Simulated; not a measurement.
# CuSn3 (I4/mmm): notebook

One crystal, CuSn3, is run at these levels: LDA; tasks: single point, equation of state.

Program: an electronic-structure code. These are calculated values, not measurements. Logs are shortened: lines on timing, memory, paths and dates and some standing lists are left out, and cuts for length are marked.

## (1) Starting point

Symmetry: I4/mmm, No. 139, tetragonal system. The conventional cell has a = 4.480 Å, b = 4.480 Å, c = 9.741 Å, α = 90.00°, β = 90.00°, γ = 90.00°. Around Sn (site symmetry 4/mmm) lie 4 Cu at 3.17 Å and 8 Sn at 3.31 Å. Sn (site symmetry -4m2) has 8 Sn at 3.17 to 3.31 Å and 4 Cu at 3.31 Å as nearest neighbours. Cu (site symmetry 4/mmm) has 12 Sn at 3.17 to 3.31 Å as nearest neighbours.

The cell comes from a database or a generator and needn't be the stable form of this composition.

## (2) Single point, LDA, 22.97 Å³/atom (volume scaled by 0.94)

input.yaml reads:

```yaml
crystal:
  lattice:
    - [-2.1941778637, 2.1941778637, 4.7712739781]
    - [2.1941778637, -2.1941778637, 4.7712739781]
    - [2.1941778637, 2.1941778637, -4.7712739781]
  atoms:
    - { symbol: Sn, position: [0.5, 0.5, 0.0] }
    - { symbol: Sn, position: [0.25, 0.75, 0.5] }
    - { symbol: Sn, position: [0.75, 0.25, 0.5] }
    - { symbol: Cu, position: [0.0, 0.0, 0.0] }
hamiltonian:
  xc: lda
  pseudopotentials: { kind: paw }
kpoints:
  mp_grid: { grid: [8, 8, 8] }
scf:
  occupations: { method: fermi_dirac, width: 0.05 }
output:
  forces: true
  stress: true
  eigenvalues: true
  write_density: true
  write_potential: true
  elf: true
  volumetric_format: npy
```

Potentials or basis: built-in PAW.

Run with:

```sh
> dft run input.yaml --threads 2 --pin off --max-ram 5632MiB --backend cpu --events-out ev --progress --plain --runs-dir out
```

Log:

```text
Warning: RAYON_NUM_THREADS=2 ignored (pool sized by the plan → 2); use --threads N
Engine: dft, x86_64-unknown-linux-gnu
Pseudopotentials: kind: paw
Pseudopotential: Sn, paw, valence charge 14, recommended cutoff 420 eV (normal), Sn.paw
Pseudopotential: Cu, paw, valence charge 19, recommended cutoff 420 eV (normal), Cu.paw
Functional definition: SPW92
  exchange = slater_x
  correlation = pw_c
Crystal: 4 atoms, lattice volume = 91.884 Å³
Basis set: ecut = 420 eV, 1823 PW (Γ)
Bands: 37, of which v1, the nominal top of the filled ones, is band 31 counted from 1 (30 counted from 0)
Symmetry: 16 space group operations
Space group: I4/mmm (ITA 139), of the structure as read, at distance tolerance 4.5e-5 Å
k-points: 59 of 512
Non-local potential: Sn, projectors of the file, l = 0: 2, l = 1: 2, l = 2: 2, l = 3: 2
Non-local potential: Cu, projectors of the file, l = 0: 3, l = 1: 2, l = 2: 3, l = 3: 1
PAW form: soft (Blöchl's): semilocal exchange-correlation on the pseudo side does not see the compensation charge
PAW frozen core: Sn, regenerated for the run's functional, and the local potential with it (the file was generated under x = pbe(κ = 0.804, μ = 0.2195149727645171), c = pbe(β = 0.06672455060314922))
PAW frozen core: Cu, regenerated for the run's functional, and the local potential with it (the file was generated under x = pbe(κ = 0.804, μ = 0.2195149727645171), c = pbe(β = 0.06672455060314922))
PAW one-centre angular grid: Sn, 590 points (default); XC on 64 Gauss nodes
PAW one-centre angular grid: Cu, 590 points (default); XC on 64 Gauss nodes
Initial density: superposition of atomic densities (neutral atoms: chi_scale 0, normalization atom), corrected by the library's trained network
Initial wavefunctions: pseudopotential atomic-orbital guess
Functional: x = slater, c = lda
SCF iter   1: F=—  HF=-24193.248459 eV  |F-HF|=—  |Δ(HF+E_count)|=         —  Δρ=8.93e-3  dr2=3.15e-2  ethr=1.77e-3  ⟨swp⟩=7.0  Hψ=9127  notcnv=0  defer=3
preconditioner: auto → Kerker (q_TF=auto, 2.548 Å⁻¹)  [metal: Δε(μ)=0.017 eV  Ē_g=16.830 eV  σ=0.050 eV  W_gap=0.09  n_scr=30 (ndim 8)  ℏωp=28.2 eV  f_vac=0.000  D(μ)=2.22/eV (n_scr^D=14)]
SCF iter   2: F=—  HF=-24193.238934 eV  |F-HF|=—  |Δ(HF+E_count)|=   9.53e-3  Δρ=3.51e-3  dr2=7.71e-3  ethr=5.17e-5  ⟨swp⟩=3.0  Hψ=4769  notcnv=0  defer=59
SCF iter   3: F=—  HF=-24193.237279 eV  |F-HF|=—  |Δ(HF+E_count)|=   1.65e-3  Δρ=1.69e-3  dr2=1.68e-3  ethr=1.26e-5  ⟨swp⟩=2.1  Hψ=3695  notcnv=0  defer=59
SCF iter   4: F=—  HF=-24193.236835 eV  |F-HF|=—  |Δ(HF+E_count)|=   4.44e-4  Δρ=4.51e-4  dr2=2.95e-4  ethr=2.75e-6  ⟨swp⟩=2.0  Hψ=2487  notcnv=0  defer=59
SCF iter   5: F=—  HF=-24193.236780 eV  |F-HF|=—  |Δ(HF+E_count)|=   5.49e-5  Δρ=1.15e-4  dr2=2.10e-5  ethr=4.83e-7  ⟨swp⟩=2.0  Hψ=2422  notcnv=0  defer=59
SCF iter   6: F=—  HF=-24193.236772 eV  |F-HF|=—  |Δ(HF+E_count)|=   7.51e-6  Δρ=1.70e-5  dr2=3.43e-7  ethr=3.44e-8  ⟨swp⟩=2.0  Hψ=2820  notcnv=0  defer=59
SCF iter   7: F=—  HF=-24193.236772 eV  |F-HF|=—  |Δ(HF+E_count)|=   4.11e-8  Δρ=9.95e-6  dr2=1.05e-7  ethr=1.64e-10  ⟨swp⟩=12.8  Hψ=16081  notcnv=0
SCF iter   8: F=-24193.236772 eV  HF=-24193.236772 eV  |F-HF|=4.88e-9  |Δ(HF+E_count)|=   1.07e-8  Δρ=1.61e-6  dr2=4.32e-9  ethr=1.64e-10  ⟨swp⟩=8.3  Hψ=12243  notcnv=0
SCF 1 converged in 8 iterations: F = -24193.236772 eV  dr2 = 4.32e-9
SCF converged after 8 iterations
Free energy (F): -24193.236772 eV
Harris-Foulkes:  -24193.236772 eV  (|F-HF|=4.88e-9)
Internal energy: -24193.219188 eV  (E = F + TS)
E sigma→0 (E₀):  -24193.227980 eV
Entropy (-TS):   -0.017585 eV (-4.396 meV/atom)
Fermi energy:    11.534061 eV
--- Per-component energies (eV) ---
  E_band       = -662.503866
  E_kinetic    = 863.722254
  E_local      = -7485.071460  (includes V_loc(G=0)·N_el)
  E_nonlocal   = 316.779415
  E_hartree    = 3788.156701
  E_xc         = -1226.219707
  E_vxc        = -410.994492  (∫ρ·V_xc dr)
  E_paw        = -13580.446647  (= ΣΔE_a)
  E_vpaw       = -1523.252171  (= ΣTr[D̂ρ^β])
  E_aug_tail   = 0.000227  (compensation charges beyond the density's cutoff)
  E_ewald      = -6871.864324
  E_core_change = 1.724355  (= ΣΔE_core)
  E_smearing   = -0.017585  (= −TS)
  E_closure    = 0.000000  (closes the sum)
  Σ components = -24193.236772   (vs F -24193.236772, Δ=0.00e0)
--- Forces (eV/Å), atoms counted from 1 ---
  atom   1  Sn     0.00000000     0.00000000     0.00000000
  atom   2  Sn    -0.00000000     0.00000000     0.00000000
  atom   3  Sn     0.00000000     0.00000000    -0.00000000
  atom   4  Cu     0.00000000     0.00000000     0.00000000
  max |Σ_I F_I| component: 1.39e-17 eV/Å
--- Stress (GPa, compression-positive) ---
       -2.737266       0.000000       0.000000
        0.000000      -2.737266       0.000000
        0.000000      -0.000000      -2.882382
  P = ⅓ Tr σ = -2.7856 GPa (-27.856 kbar)
--- Band table (eV; the first three rows and the last of 59) ---
  k-point 0: bands = ["-99.8982", "-57.7368", "-57.7368", "-57.7197", "-10.0975", "-9.9625", "-9.9587", "-9.8932", "-9.8932", "-9.8920", "-9.8920", "-9.8055", "-9.8030", "-9.7741", "-9.7614", "-9.7282", "-9.7160", "-9.7160", "-9.6235", "0.1999", "6.3741", "7.7512", "8.0079", "8.5638", "8.5638", "8.7101", "9.0253", "9.4271", "10.4599", "10.4599", "11.3294", "11.3294", "11.9954", "12.9932", "13.0193", "16.0885", "16.0885"]
  k-point 1: bands = ["-99.8982", "-57.7368", "-57.7368", "-57.7197", "-10.0682", "-9.9503", "-9.9428", "-9.9018", "-9.8886", "-9.8881", "-9.8837", "-9.7986", "-9.7976", "-9.7770", "-9.7728", "-9.7397", "-9.7313", "-9.7218", "-9.6535", "0.4481", "6.4073", "6.7482", "7.7248", "8.6136", "8.7294", "8.8536", "9.1457", "9.3172", "9.7666", "10.4159", "10.4282", "11.7023", "13.5158", "14.1756", "14.2163", "14.3137", "16.4494"]
  k-point 2: bands = ["-99.8982", "-57.7368", "-57.7368", "-57.7197", "-10.0208", "-9.9294", "-9.9274", "-9.8815", "-9.8767", "-9.8737", "-9.8649", "-9.8411", "-9.7947", "-9.7882", "-9.7687", "-9.7610", "-9.7542", "-9.7498", "-9.6795", "1.1895", "5.5650", "6.2059", "7.3978", "8.2748", "8.5909", "8.9117", "9.2629", "9.2741", "9.5442", "9.6176", "10.1268", "11.0114", "14.3895", "16.2019", "16.2357", "16.3483", "17.3432"]
  k-point 58: bands = ["-99.8982", "-57.7367", "-57.7367", "-57.7197", "-10.0919", "-10.0041", "-9.9955", "-9.9955", "-9.9361", "-9.8662", "-9.7923", "-9.7923", "-9.7797", "-9.7775", "-9.7403", "-9.7088", "-9.7088", "-9.6925", "-9.6236", "1.3672", "2.6290", "7.3329", "8.5901", "8.5901", "8.8970", "9.0199", "9.0199", "9.0265", "9.4361", "10.6986", "14.3758", "14.3758", "14.4261", "14.4813", "15.7932", "17.0301", "17.0301"]
```

It took 9.1 s on 2 threads of Intel Xeon Platinum 8375C at 2.90GHz (Ice Lake), shared host; peak memory 0.46 GiB.

Results:

* Free energy: -24193.2368 eV
* Pressure: -2.8 GPa
* Band gap on the k mesh: none (metal or under the smearing width)

Caveat: the PAW data sets come from PBE, with cores solved anew for the run's functional, which leaves a small shift of forces and pressure.

## (3) Single point, LDA, 23.46 Å³/atom (volume scaled by 0.96)

Edit input.yaml of step 2 so:

```diff
@@ -2,5 +2,5 @@
   lattice:
-    - [-2.1941778637, 2.1941778637, 4.7712739781]
-    - [2.1941778637, -2.1941778637, 4.7712739781]
-    - [2.1941778637, 2.1941778637, -4.7712739781]
+    - [-2.2096303296, 2.2096303296, 4.8048756061]
+    - [2.2096303296, -2.2096303296, 4.8048756061]
+    - [2.2096303296, 2.2096303296, -4.8048756061]
   atoms:
@@ -21,5 +21 @@
   eigenvalues: true
-  write_density: true
-  write_potential: true
-  elf: true
-  volumetric_format: npy
```

Potentials or basis: built-in PAW.

Run with:

```sh
> dft run input.yaml --threads 2 --pin off --max-ram 5632MiB --backend cpu --events-out ev --progress --plain --runs-dir out
```

Wall time 7.3 s (2 threads of Intel Xeon Platinum 8375C at 2.90GHz (Ice Lake), shared host); peak memory 0.47 GiB.

The run converged. Its results:

| Quantity | Value |
| --- | --- |
| Free energy | -24193.1960 eV |
| Pressure | -3.9 GPa |
| Band gap on the k mesh | none (metal or under the smearing width) |

Caveat: the PAW data sets come from PBE, with cores solved anew for the run's functional, which leaves a small shift of forces and pressure.

## (4) Single point, LDA, 23.95 Å³/atom (volume scaled by 0.98)

Edit input.yaml of step 3 so:

```diff
@@ -2,5 +2,5 @@
   lattice:
-    - [-2.2096303296, 2.2096303296, 4.8048756061]
-    - [2.2096303296, -2.2096303296, 4.8048756061]
-    - [2.2096303296, 2.2096303296, -4.8048756061]
+    - [-2.224869641, 2.224869641, 4.8380137264]
+    - [2.224869641, -2.224869641, 4.8380137264]
+    - [2.224869641, 2.224869641, -4.8380137264]
   atoms:
```

Run with:

```sh
> dft run input.yaml --threads 2 --pin off --max-ram 5632MiB --backend cpu --events-out ev --progress --plain --runs-dir out
```

It took 7.1 s on 2 threads of Intel Xeon Platinum 8375C at 2.90GHz (Ice Lake), shared host; peak memory 0.47 GiB.

It converged, with:

```
Free energy            : -24193.1426 eV
Pressure               : -4.8 GPa
Band gap on the k mesh : none (metal or under the smearing width)
```

Caveat: the PAW data sets come from PBE, with cores solved anew for the run's functional, which leaves a small shift of forces and pressure.

## (5) Single point, LDA, 24.44 Å³/atom

Edit input.yaml of step 4 so:

```diff
@@ -2,5 +2,5 @@
   lattice:
-    - [-2.224869641, 2.224869641, 4.8380137264]
-    - [2.224869641, -2.224869641, 4.8380137264]
-    - [2.224869641, 2.224869641, -4.8380137264]
+    - [-2.239903, 2.239903, 4.870704]
+    - [2.239903, -2.239903, 4.870704]
+    - [2.239903, 2.239903, -4.870704]
   atoms:
@@ -21 +21,5 @@
   eigenvalues: true
+  write_density: true
+  write_potential: true
+  elf: true
+  volumetric_format: npy
```

Run with:

```sh
> dft run input.yaml --threads 2 --pin off --max-ram 5632MiB --backend cpu --events-out ev --progress --plain --runs-dir out
```

Run time: 8.5 s. Hardware: 2 threads of Intel Xeon Platinum 8375C at 2.90GHz (Ice Lake), shared host; peak memory 0.48 GiB.

Results (log left out):

* Free energy: -24193.0782 eV
* Pressure: -5.7 GPa
* Band gap on the k mesh: none (metal or under the smearing width)

Caveat: the PAW data sets come from PBE, with cores solved anew for the run's functional, which leaves a small shift of forces and pressure.

## (6) Single point, LDA, 24.93 Å³/atom (volume scaled by 1.02)

Edit input.yaml of step 5 so:

```diff
@@ -2,5 +2,5 @@
   lattice:
-    - [-2.239903, 2.239903, 4.870704]
-    - [2.239903, -2.239903, 4.870704]
-    - [2.239903, 2.239903, -4.870704]
+    - [-2.254737227, 2.254737227, 4.9029612579]
+    - [2.254737227, -2.254737227, 4.9029612579]
+    - [2.254737227, 2.254737227, -4.9029612579]
   atoms:
@@ -21,5 +21 @@
   eigenvalues: true
-  write_density: true
-  write_potential: true
-  elf: true
-  volumetric_format: npy
```

Potentials or basis: built-in PAW.

Run with:

```sh
> dft run input.yaml --threads 2 --pin off --max-ram 5632MiB --backend cpu --events-out ev --progress --plain --runs-dir out
```

Wall time 7.2 s (2 threads of Intel Xeon Platinum 8375C at 2.90GHz (Ice Lake), shared host); peak memory 0.48 GiB.

It converged, with:

```yaml
Free_energy: -24193.0040 eV
Pressure: -6.4 GPa
Band_gap_on_the_k_mesh: none (metal or under the smearing width)
```

Caveat: the PAW data sets come from PBE, with cores solved anew for the run's functional, which leaves a small shift of forces and pressure.

## (7) Single point, LDA, 25.41 Å³/atom (volume scaled by 1.04)

Edit input.yaml of step 6 so:

```diff
@@ -2,5 +2,5 @@
   lattice:
-    - [-2.254737227, 2.254737227, 4.9029612579]
-    - [2.254737227, -2.254737227, 4.9029612579]
-    - [2.254737227, 2.254737227, -4.9029612579]
+    - [-2.2693787881, 2.2693787881, 4.9347995608]
+    - [2.2693787881, -2.2693787881, 4.9347995608]
+    - [2.2693787881, 2.2693787881, -4.9347995608]
   atoms:
@@ -21 +21,5 @@
   eigenvalues: true
+  write_density: true
+  write_potential: true
+  elf: true
+  volumetric_format: npy
```

Run with:

```sh
> dft run input.yaml --threads 2 --pin off --max-ram 5632MiB --backend cpu --events-out ev --progress --plain --runs-dir out
```

It took 9.2 s on 2 threads of Intel Xeon Platinum 8375C at 2.90GHz (Ice Lake), shared host; peak memory 0.48 GiB.

It converged, with:

| Property | Result |
| --- | --- |
| Free energy | -24192.9213 eV |
| Pressure | -7.1 GPa |
| Band gap on the k mesh | none (metal or under the smearing width) |

Caveat: the PAW data sets come from PBE, with cores solved anew for the run's functional, which leaves a small shift of forces and pressure.

## (8) Single point, LDA, 25.90 Å³/atom (volume scaled by 1.06)

Edit input.yaml of step 7 so:

```diff
@@ -2,5 +2,5 @@
   lattice:
-    - [-2.2693787881, 2.2693787881, 4.9347995608]
-    - [2.2693787881, -2.2693787881, 4.9347995608]
-    - [2.2693787881, 2.2693787881, -4.9347995608]
+    - [-2.2838338198, 2.2838338198, 4.9662322526]
+    - [2.2838338198, -2.2838338198, 4.9662322526]
+    - [2.2838338198, 2.2838338198, -4.9662322526]
   atoms:
@@ -21,5 +21 @@
   eigenvalues: true
-  write_density: true
-  write_potential: true
-  elf: true
-  volumetric_format: npy
```

Run with:

```sh
> dft run input.yaml --threads 2 --pin off --max-ram 5632MiB --backend cpu --events-out ev --progress --plain --runs-dir out
```

Wall time 6.7 s (2 threads of Intel Xeon Platinum 8375C at 2.90GHz (Ice Lake), shared host); peak memory 0.48 GiB.

Results (log left out):

```yaml
Free_energy: -24192.8311 eV
Pressure: -7.7 GPa
Band_gap_on_the_k_mesh: none (metal or under the smearing width)
```

Caveat: the PAW data sets come from PBE, with cores solved anew for the run's functional, which leaves a small shift of forces and pressure.

## (9) Equation of state, LDA

Potentials or basis: built-in PAW.

No new run: the results of the series are fitted here.

Results:

```
Equilibrium volume                        : 21.95 Å³/atom (rough: see the caveat)
Bulk modulus at fixed shape and positions : 68 GPa (rough)
```

Energy against volume, from the lowest point:
```
volume (Å³/atom)  energy (meV/atom)
          22.971               0.00
          23.460              10.20
          23.948              23.54
          24.437              39.64
          24.926              58.19
          25.415              78.86
          25.903             101.41
```

Caveat: the minimum lies near or beyond the end of the volumes run; the cell was scaled at fixed shape and fractional positions, which overstates the stiffness of a crystal with free parameters, most of all of layers and chains.
